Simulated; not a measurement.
# CH9GaGeOSi: single points with varied inputs

How do the results and run time of CH9GaGeOSi respond when the settings are drawn wide?

The runs use an electronic-structure code, Gaussian basis; the settings change from run to run.

**1. The relaxed structure**

The geometry comes from an earlier relaxation with PBE0-D4 in a triple-zeta def2 set; it is a stationary point, not always the lowest conformer.

SMILES `O[SiH]([GeH3])[CH2][GaH2]`, 14 atoms, charge 0, spin multiplicity 1.

Atoms are counted from 1 here; the program's logs count them from 0.

Bond lengths: O1–Si2 1.705 Å, O1–H6 0.958 Å, Si2–Ge3 2.383 Å, Si2–C4 1.836 Å, Si2–H7 1.490 Å, Ge3–H8 1.542 Å, Ge3–H9 1.538 Å, Ge3–H10 1.538 Å, C4–Ga5 2.025 Å, C4–H11 1.091 Å, C4–H12 1.090 Å, Ga5–H13 1.570 Å, Ga5–H14 1.572 Å. Angles: Si2–O1–H6 124.5°, O1–Si2–Ge3 109.0°, O1–Si2–C4 96.6°, O1–Si2–H7 107.4°, Ge3–Si2–C4 116.3°, Ge3–Si2–H7 109.6°, C4–Si2–H7 116.7°, Si2–Ge3–H8 111.0°, Si2–Ge3–H9 110.8°, Si2–Ge3–H10 110.7°, H8–Ge3–H9 107.9°, H8–Ge3–H10 107.8°, H9–Ge3–H10 108.5°, Si2–C4–Ga5 94.9°, Si2–C4–H11 113.5°, Si2–C4–H12 113.9°, Ga5–C4–H11 112.4°, Ga5–C4–H12 112.0° and more.

**2. PBE0/def2-SVP**

This run has atoms shaken by 0.15 Å, a grid of angular degree 23, D4 dispersion, high accuracy, the search for lower states set to full.

in.yaml

```yaml
crystal:
  periodic: [false, false, false]
  atoms:
    - {symbol: O, position_ang: [-1.150721, 0.612934, 1.082948]}
    - {symbol: Si, position_ang: [0.469333, 0.647779, 0.372546]}
    - {symbol: Ge, position_ang: [1.591763, -1.548493, 1.042183]}
    - {symbol: C, position_ang: [-0.013802, 0.327730, -1.558128]}
    - {symbol: Ga, position_ang: [-1.948690, 0.553526, -1.212432]}
    - {symbol: H, position_ang: [-1.186038, 0.735318, 1.875221]}
    - {symbol: H, position_ang: [1.615343, 1.807999, 0.818147]}
    - {symbol: H, position_ang: [1.138801, -1.229967, 2.752606]}
    - {symbol: H, position_ang: [0.902727, -2.761350, 0.630392]}
    - {symbol: H, position_ang: [3.034210, -1.653222, 0.822150]}
    - {symbol: H, position_ang: [0.085230, 1.078799, -2.047626]}
    - {symbol: H, position_ang: [0.312985, -0.351923, -2.210737]}
    - {symbol: H, position_ang: [-2.595861, 2.150871, -1.148145]}
    - {symbol: H, position_ang: [-2.867061, -0.888130, -0.868682]}
basis:
  gaussian: {orbitals: def2-SVP, final_grid: {core_spheres: 8, valence_spheres: 7, degree: 23}}
hamiltonian: {xc: {name: PBE0}, dispersion: d4}
accuracy: high
scf: {lower_state_search: full}
output: {forces: true}
```

On the command line:

```sh
$ dft run in.yaml --threads 2 --pin off --events-out ev --progress --plain --max-ram 32768MiB --backend cpu
```

The program printed:

```text
Functional definition: PBE0
  name "PBE0"
  cite "Adamo & Barone, J. Chem. Phys. 110, 6158 (1999) doi:10.1063/1.478522"
  cite "Perdew, Burke & Ernzerhof, Phys. Rev. Lett. 77, 3865 (1996) doi:10.1103/PhysRevLett.77.3865"
  parent pbe
  parameter a = 0.25
  parameter kappa = 0.804
  parameter beta = 0.06672455060314922
  exchange = (1 - a)*pbe_x(kappa = kappa, mu = beta*pi^2/3) + a*exact_x
  correlation = pbe_c(beta = beta)
3401 factors; integrals over basis functions are off by at most 2.4e-8 eV
mean field evaluation 1: about -119950.7799 eV, gradient 7.2e1 eV
mean field evaluation 2: about -119951.0163 eV, gradient 7.1e1 eV
mean field evaluation 4: about -119961.1596 eV, gradient 1.2e1 eV
mean field evaluation 8: about -119961.4836 eV, gradient 1.0e0 eV
mean field evaluation 16: about -119961.4869 eV, gradient 3.1e-4 eV
mean field -119961.48685222 eV, -4408.5033290027 hartree, gradient 3.7e-8 eV, S^2 0.000000; 0 other end points of the search recorded, 0 dependent functions left out
the calculation of the forces begins
reference -119961.48685621 eV, -4408.5033291494 hartree; 50, 50 occupied and 105, 105 virtual orbitals, 3401 factors
Total energy: -119961.81342024 eV, -4408.5153301562 hartree
Atom 0 at    -1.150721     0.612934     1.082948 Å, force     2.879010    -1.766533   -16.134153 eV/Å
Atom 1 at     0.469333     0.647779     0.372546 Å, force     1.424551    -2.029965    -1.364776 eV/Å
Atom 2 at     1.591763    -1.548493     1.042183 Å, force    -2.215113     3.373315     2.869966 eV/Å
Atom 3 at    -0.013802     0.327730    -1.558128 Å, force    -3.173125    -4.497082    10.187282 eV/Å
Atom 4 at    -1.948690     0.553526    -1.212432 Å, force    -1.936418    -0.679944     1.005908 eV/Å
Atom 5 at    -1.186038     0.735318     1.875221 Å, force    -1.078366     2.344776    15.358653 eV/Å
Atom 6 at     1.615343     1.807999     0.818147 Å, force    -2.054711    -1.147746    -0.551256 eV/Å
Atom 7 at     1.138801    -1.229967     2.752606 Å, force     0.902857    -0.790599    -1.941245 eV/Å
Atom 8 at     0.902727    -2.761350     0.630392 Å, force    -0.861068    -1.340229    -0.513398 eV/Å
Atom 9 at     3.034210    -1.653222     0.822150 Å, force     1.476907    -0.010417    -0.055547 eV/Å
Atom 10 at     0.085230     1.078799    -2.047626 Å, force     1.722127    10.805033    -6.188690 eV/Å
Atom 11 at     0.312985    -0.351923    -2.210737 Å, force     1.704337    -4.252953    -1.865402 eV/Å
Atom 12 at    -2.595861     2.150871    -1.148145 Å, force     0.579386    -1.486419    -0.251298 eV/Å
Atom 13 at    -2.867061    -0.888130    -0.868682 Å, force     0.629626     1.478762    -0.556046 eV/Å
Dipole moment:     0.389052     0.172621     0.018380 e Å
```

Run time: 11 s. Hardware: 2 threads of AMD EPYC 7R13, shared host; peak memory 0.92 GiB.

Largest force 16.484 eV/Å, dipole 2.05 D.

**3. r2SCAN50/def2-TZVPP**

Options: charge +1, multiplicity 2, restricted open-shell orbitals, D3(BJ) dispersion.

in.yaml

```yaml
crystal:
  periodic: [false, false, false]
  atoms:
    - {symbol: O, position_ang: [-0.898778, 0.885828, 0.928868]}
    - {symbol: Si, position_ang: [0.613699, 0.569606, 0.208044]}
    - {symbol: Ge, position_ang: [1.508374, -1.437455, 1.130695]}
    - {symbol: C, position_ang: [0.005548, 0.470092, -1.521549]}
    - {symbol: Ga, position_ang: [-1.952678, 0.600153, -1.022534]}
    - {symbol: H, position_ang: [-1.071929, 0.835423, 1.869946]}
    - {symbol: H, position_ang: [1.511340, 1.712765, 0.536235]}
    - {symbol: H, position_ang: [1.467620, -1.403620, 2.671494]}
    - {symbol: H, position_ang: [0.701737, -2.661208, 0.663793]}
    - {symbol: H, position_ang: [2.973469, -1.627790, 0.702919]}
    - {symbol: H, position_ang: [0.332381, 1.302896, -2.145255]}
    - {symbol: H, position_ang: [0.238581, -0.472566, -2.017454]}
    - {symbol: H, position_ang: [-2.694843, 1.968970, -1.220188]}
    - {symbol: H, position_ang: [-2.734490, -0.743105, -0.785026]}
basis:
  gaussian: {orbitals: def2-TZVPP}
total_charge: 1
magnetization: {spin_polarized: false, initial_magnetization: 1}
hamiltonian: {xc: {name: r2SCAN50}, dispersion: d3bj}
```

On the command line:

```sh
$ dft run in.yaml --threads 2 --pin off --events-out ev --progress --plain --max-ram 32768MiB --backend cuda --devices 0, --max-vram 18GiB
```

The program printed:

```text
Warning: the engine holds no damping parameters fitted to this dispersion correction and functional, so the run takes those fitted to r2scan50 beside the three-body term, which d3bj leaves out (hamiltonian.dispersion, under Limitations)
Functional definition: r2SCAN50
  name "r2SCAN50"
  cite "Bursch, Neugebauer, Ehlert & Grimme, J. Chem. Phys. 156, 134105 (2022) doi:10.1063/5.0086040"
  cite "Furness, Kaplan, Ning, Perdew & Sun, J. Phys. Chem. Lett. 11, 8208 (2020) doi:10.1021/acs.jpclett.0c02405"
  cite "Furness, Kaplan, Ning, Perdew & Sun, J. Phys. Chem. Lett. 11, 9248 (2020) doi:10.1021/acs.jpclett.0c03077"
  parent r2scan
  parameter a = 0.5
  parameter k0 = 0.174
  parameter k1 = 0.065
  parameter a1 = 4.9479
  exchange = (1 - a)*r2scan_x(k0 = k0, k1 = k1, a1 = a1) + a*exact_x
  correlation = r2scan_c
2152 factors; their error is unknown
mean field evaluation 1: about -119977.1660 eV, gradient 8.0e1 eV
mean field evaluation 2: about -119963.8570 eV, gradient 1.0e2 eV
mean field evaluation 4: about -119990.3706 eV, gradient 1.3e1 eV
mean field evaluation 8: about -119991.1497 eV, gradient 1.9e0 eV
mean field evaluation 16: about -119992.1810 eV, gradient 4.1e-1 eV
mean field evaluation 32: about -119992.0969 eV, gradient 4.6e0 eV
mean field -119992.18112652 eV, -4409.6313227782 hartree, gradient 5.9e-5 eV, S^2 0.750000; 4 other end points of the search recorded, 0 dependent functions left out
reference -119992.18113785 eV, -4409.6313231945 hartree; 50, 49 occupied and 276, 277 virtual orbitals, 2152 factors
Total energy: -119992.32267437 eV, -4409.6365245656 hartree
```

Run time: 13 s. Hardware: 1 × H100 (card shared with other runs) with 2 threads of AMD EPYC 7R13, shared host; peak host memory 1 GiB.

**4. PBE/def2-TZVPD**

This run has atoms shaken by 0.15 Å, D4 dispersion, the search for lower states set to off.

in.yaml

```yaml
crystal:
  periodic: [false, false, false]
  atoms:
    - {symbol: O, position_ang: [-0.816132, 1.051576, 0.994096]}
    - {symbol: Si, position_ang: [0.530423, 0.333307, 0.242360]}
    - {symbol: Ge, position_ang: [1.755599, -1.320636, 0.992021]}
    - {symbol: C, position_ang: [0.270637, 0.396621, -1.538017]}
    - {symbol: Ga, position_ang: [-2.080784, 0.603844, -1.070824]}
    - {symbol: H, position_ang: [-0.772664, 0.808381, 1.826339]}
    - {symbol: H, position_ang: [1.426189, 1.679171, 0.522931]}
    - {symbol: H, position_ang: [1.324815, -1.387742, 2.809390]}
    - {symbol: H, position_ang: [0.559391, -2.555954, 0.586534]}
    - {symbol: H, position_ang: [2.762710, -1.720667, 0.631931]}
    - {symbol: H, position_ang: [0.411025, 1.243859, -2.179527]}
    - {symbol: H, position_ang: [0.323990, -0.467300, -1.891019]}
    - {symbol: H, position_ang: [-2.515180, 1.860650, -1.331702]}
    - {symbol: H, position_ang: [-2.821351, -0.443545, -0.561128]}
basis:
  gaussian: {orbitals: def2-TZVPD}
hamiltonian: {xc: {name: PBE}, dispersion: d4}
scf: {lower_state_search: off}
```

The command is unchanged.

The program printed:

```text
Functional definition: PBE
  name "PBE"
  cite "Perdew, Burke & Ernzerhof, Phys. Rev. Lett. 77, 3865 (1996) doi:10.1103/PhysRevLett.77.3865"
  parent pbe
  parameter kappa = 0.804
  parameter beta = 0.06672455060314922
  exchange = pbe_x(kappa = kappa, mu = beta*pi^2/3)
  correlation = pbe_c(beta = beta)
these checks for a lower state are left out or cut short: stability, starts, cluster_reference, orbital_swaps, neighbouring_geometries, increment
1841 factors; their error is unknown
mean field evaluation 1: about -119955.7294 eV, gradient 1.0e2 eV
mean field evaluation 2: about -119830.3867 eV, gradient 2.2e2 eV
mean field evaluation 4: about -119973.9975 eV, gradient 3.1e1 eV
mean field evaluation 8: about -119976.0051 eV, gradient 3.4e-1 eV
mean field evaluation 16: about -119975.9645 eV, gradient 1.9e-3 eV
mean field -119975.96449313 eV, -4409.0353724932 hartree, gradient 1.4e-6 eV, S^2 0.000000; 0 other end points of the search recorded, 0 dependent functions left out
reference -119975.96456300 eV, -4409.0353750608 hartree; 50, 50 occupied and 259, 259 virtual orbitals, 1841 factors
Total energy: -119976.37577903 eV, -4409.0504869710 hartree
Checks for a lower state left out: stability, starts, cluster_reference, orbital_swaps, neighbouring_geometries, increment
```

It took 9 s on 1 × H100 (card shared with other runs) with 2 threads of AMD EPYC 7R13, shared host; peak host memory 0.84 GiB.

**5. CCSD(T)/def2-mTZVP**

Options: multiplicity 3, atoms shaken by 0.08 Å, 2 DIIS vectors.

in.yaml

```yaml
crystal:
  periodic: [false, false, false]
  atoms:
    - {symbol: O, position_ang: [-0.792473, 0.903451, 1.019946]}
    - {symbol: Si, position_ang: [0.494888, 0.646860, 0.184254]}
    - {symbol: Ge, position_ang: [1.442134, -1.428755, 1.083281]}
    - {symbol: C, position_ang: [0.005459, 0.529926, -1.684218]}
    - {symbol: Ga, position_ang: [-2.016975, 0.540700, -1.113433]}
    - {symbol: H, position_ang: [-0.988202, 0.748108, 1.896186]}
    - {symbol: H, position_ang: [1.295604, 1.745258, 0.491311]}
    - {symbol: H, position_ang: [1.554212, -1.447920, 2.753461]}
    - {symbol: H, position_ang: [0.738457, -2.758189, 0.680588]}
    - {symbol: H, position_ang: [3.035958, -1.657616, 0.601826]}
    - {symbol: H, position_ang: [0.261529, 1.238618, -2.186887]}
    - {symbol: H, position_ang: [0.344726, -0.548827, -2.043887]}
    - {symbol: H, position_ang: [-2.815741, 1.989335, -1.217695]}
    - {symbol: H, position_ang: [-2.681783, -0.699680, -0.855390]}
basis:
  gaussian: {orbitals: def2-mTZVP}
magnetization: {spin_polarized: true, initial_magnetization: 2}
hamiltonian: {xc: {name: HF}}
correlation: {method: ccsd_t, diis_vectors: 2}
```

Same command.

The program printed:

```text
Functional definition: HF
  name "HF"
  cite "Fock, Z. Phys. 61, 126 (1930) doi:10.1007/BF01340294"
  parent pbe
  exchange = exact_x
  correlation = 0
1564 factors; integrals over basis functions are off by at most 1.0e-3 eV
mean field evaluation 1: about -119868.1794 eV, gradient 3.3e1 eV
mean field evaluation 2: about -119868.2343 eV, gradient 3.3e1 eV
mean field evaluation 4: about -119873.7367 eV, gradient 3.5e0 eV
mean field evaluation 8: about -119874.1010 eV, gradient 1.1e0 eV
mean field evaluation 16: about -119875.1460 eV, gradient 3.3e-1 eV
mean field evaluation 32: about -119873.9543 eV, gradient 5.1e-1 eV
mean field evaluation 64: about -119874.0367 eV, gradient 8.9e-5 eV
mean field evaluation 96: about -119871.7560 eV, gradient 3.5e0 eV
mean field evaluation 128: about -119873.8412 eV, gradient 1.9e0 eV
mean field evaluation 160: about -119873.8885 eV, gradient 3.2e0 eV
mean field evaluation 192: about -119873.9665 eV, gradient 2.7e0 eV
mean field evaluation 224: about -119873.5414 eV, gradient 1.9e0 eV
mean field evaluation 256: about -119873.6134 eV, gradient 4.8e-2 eV
mean field evaluation 288: about -119864.8676 eV, gradient 3.1e1 eV
mean field -119875.14777826 eV, -4405.3304265576 hartree, gradient 2.2e-6 eV, S^2 2.013795; 6 other end points of the search recorded, 0 dependent functions left out
determinant -119875.14777826 eV, -4405.3304265576 hartree, with singles and doubles -119898.44051241 eV, -4406.1864187490 hartree
determinant -119874.03666663 eV, -4405.2895939584 hartree, with singles and doubles -119897.88389688 eV, -4406.1659635055 hartree
determinant -119873.61424625 eV, -4405.2740702957 hartree, with singles and doubles -119896.96647484 eV, -4406.1322488677 hartree
25 core orbitals not correlated: weight in the atoms' cores, before any rotation towards them, 1.000 or more for the frozen orbitals, at most 0.000 for the correlated occupied ones
reference -119875.14777826 eV, -4405.3304265576 hartree; 26, 24 occupied and 113, 115 virtual orbitals, 1564 factors
second order -21.82296469 eV of doubles, -0.00000000 eV of singles
cycle   1  -23.29191117 eV  change    8.2e-4 eV  update   6.1e-3
cycle   2  -23.29778851 eV  change   -5.9e-3 eV  update   5.2e-3
cycle   3  -23.29399806 eV  change    3.8e-3 eV  update   3.6e-3
cycle   4  -23.29614046 eV  change   -2.1e-3 eV  update   2.3e-3
cycle   5  -23.29910836 eV  change   -3.0e-3 eV  update   1.5e-3
cycle   6  -23.30154724 eV  change   -2.4e-3 eV  update   1.1e-3
cycle   7  -23.30210838 eV  change   -5.6e-4 eV  update   7.8e-4
cycle   8  -23.30224457 eV  change   -1.4e-4 eV  update   6.2e-4
cycle   9  -23.30212563 eV  change    1.2e-4 eV  update   4.4e-4
cycle  10  -23.30167756 eV  change    4.5e-4 eV  update   3.1e-4
cycle  11  -23.30133068 eV  change    3.5e-4 eV  update   2.6e-4
cycle  12  -23.30116755 eV  change    1.6e-4 eV  update   1.8e-4
cycle  13  -23.30112196 eV  change    4.6e-5 eV  update   1.6e-4
cycle  14  -23.30109001 eV  change    3.2e-5 eV  update   1.3e-4
cycle  15  -23.30108516 eV  change    4.9e-6 eV  update   1.1e-4
cycle  16  -23.30108863 eV  change   -3.5e-6 eV  update   8.9e-5
cycle  17  -23.30109103 eV  change   -2.4e-6 eV  update   7.9e-5
cycle  18  -23.30109051 eV  change    5.2e-7 eV  update   5.9e-5
perturbative correction -0.87351763 eV, -0.0321011808 hartree
Total energy: -119899.32238640 eV, -4406.2188270206 hartree
```

Wall time 16 s (1 × H100 (card shared with other runs) with 2 threads of AMD EPYC 7R13, shared host); peak host memory 1.2 GiB.

⟨S²⟩ 2.014, T1 0.026.

**6. wB97X/cc-pVDZ**

Set apart from the defaults: atoms shaken by 0.08 Å, high accuracy.

in.yaml

```yaml
crystal:
  periodic: [false, false, false]
  atoms:
    - {symbol: O, position_ang: [-0.976612, 0.845959, 0.992123]}
    - {symbol: Si, position_ang: [0.565591, 0.555422, 0.233630]}
    - {symbol: Ge, position_ang: [1.588425, -1.408555, 1.194151]}
    - {symbol: C, position_ang: [0.097630, 0.709398, -1.450374]}
    - {symbol: Ga, position_ang: [-1.904623, 0.501263, -1.061017]}
    - {symbol: H, position_ang: [-1.075075, 0.814608, 1.860267]}
    - {symbol: H, position_ang: [1.378314, 1.756291, 0.454073]}
    - {symbol: H, position_ang: [1.485217, -1.339935, 2.682102]}
    - {symbol: H, position_ang: [0.664191, -2.807850, 0.522948]}
    - {symbol: H, position_ang: [2.926826, -1.579815, 0.808900]}
    - {symbol: H, position_ang: [0.223223, 1.244847, -2.157253]}
    - {symbol: H, position_ang: [0.258988, -0.593496, -2.016513]}
    - {symbol: H, position_ang: [-2.630038, 1.777359, -1.274693]}
    - {symbol: H, position_ang: [-2.669863, -0.726094, -0.734512]}
basis:
  gaussian: {orbitals: cc-pVDZ}
hamiltonian: {xc: {name: wB97X}}
accuracy: high
output: {forces: true}
```

On the command line:

```sh
$ dft run in.yaml --threads 2 --pin off --events-out ev --progress --plain --max-ram 32768MiB --backend cpu
```

The program printed:

```text
Functional definition: wB97X
  name "wB97X"
  cite "Chai & Head-Gordon, J. Chem. Phys. 128, 084106 (2008) doi:10.1063/1.2834918"
  cite "Becke, J. Chem. Phys. 107, 8554 (1997) doi:10.1063/1.475007"
  parameter omega = 0.3/bohr
  parameter cx = 0.157706
  parameter cx1 = 0.726479
  parameter cx2 = 1.04760
  parameter cx3 = -5.70635
  parameter cx4 = 13.2794
  parameter css1 = -4.33879
  parameter css2 = 18.2308
  parameter css3 = -31.7430
  parameter css4 = 17.2901
  parameter cos1 = 2.37031
  parameter cos2 = -11.3995
  parameter cos3 = 6.58405
  parameter cos4 = -3.78132
  # The coefficients of nought are those of the uniform gas.
  exchange = spin_sum(e_x_unif_sr(omega)*poly(b97_u_x, 1 - cx, cx1, cx2, cx3, cx4)) + cx*exact_x_sr(omega)
      + exact_x_lr(omega)
  correlation = spin_sum(e_c_pw_same_spin*poly(b97_u_same, 1, css1, css2, css3, css4))
      + integral(e_c_pw_opposite_spin*poly(b97_u_opposite, 1, cos1, cos2, cos3, cos4))
3445 factors; integrals over basis functions are off by at most 4.4e-9 eV
575 factors; integrals over basis functions are off by at most 2.4e-9 eV
mean field evaluation 1: about -119995.5488 eV, gradient 5.4e1 eV
mean field evaluation 2: about -119995.8396 eV, gradient 5.4e1 eV
mean field evaluation 4: about -120001.7068 eV, gradient 2.8e0 eV
mean field evaluation 8: about -120001.8510 eV, gradient 9.5e-2 eV
mean field evaluation 16: about -120001.8510 eV, gradient 4.0e-5 eV
mean field -120001.85100698 eV, -4409.9866843305 hartree, gradient 8.3e-8 eV, S^2 0.000000; 0 other end points of the search recorded, 0 dependent functions left out
the calculation of the forces begins
reference -120001.85100265 eV, -4409.9866841713 hartree; 50, 50 occupied and 95, 95 virtual orbitals, 3445 factors
Total energy: -120001.85100265 eV, -4409.9866841713 hartree
Atom 0 at    -0.976612     0.845959     0.992123 Å, force     0.941975     0.006202    -6.473382 eV/Å
Atom 1 at     0.565591     0.555422     0.233630 Å, force     1.196917     0.630279     1.333373 eV/Å
Atom 2 at     1.588425    -1.408555     1.194151 Å, force    -4.386536    -1.343580    -1.344843 eV/Å
Atom 3 at     0.097630     0.709398    -1.450374 Å, force    -3.303156   -13.608365     6.100840 eV/Å
Atom 4 at    -1.904623     0.501263    -1.061017 Å, force     1.089131     0.631004     0.198002 eV/Å
Atom 5 at    -1.075075     0.814608     1.860267 Å, force    -0.910496    -0.295593     6.413565 eV/Å
Atom 6 at     1.378314     1.756291     0.454073 Å, force     0.570861     0.470080     0.771576 eV/Å
Atom 7 at     1.485217    -1.339935     2.682102 Å, force    -0.156876    -0.109699     0.845808 eV/Å
Atom 8 at     0.664191    -2.807850     0.522948 Å, force     1.336382     1.990921     1.137885 eV/Å
Atom 9 at     2.926826    -1.579815     0.808900 Å, force     2.904508    -0.333437    -0.872579 eV/Å
Atom 10 at     0.223223     1.244847    -2.157253 Å, force     2.362297     8.161513    -9.490706 eV/Å
Atom 11 at     0.258988    -0.593496    -2.016513 Å, force    -0.322696     3.885138     1.646681 eV/Å
Atom 12 at    -2.630038     1.777359    -1.274693 Å, force    -0.848957     1.295820    -0.374899 eV/Å
Atom 13 at    -2.669863    -0.726094    -0.734512 Å, force    -0.473354    -1.380284     0.108680 eV/Å
Dipole moment:     0.302334    -0.076382     0.312260 e Å
```

Run time: 50 s. Hardware: 2 threads of AMD EPYC 7R13, shared host; peak memory 1.5 GiB.

Largest force 15.275 eV/Å, dipole 2.12 D.

(Continued in part 2 of 2.)
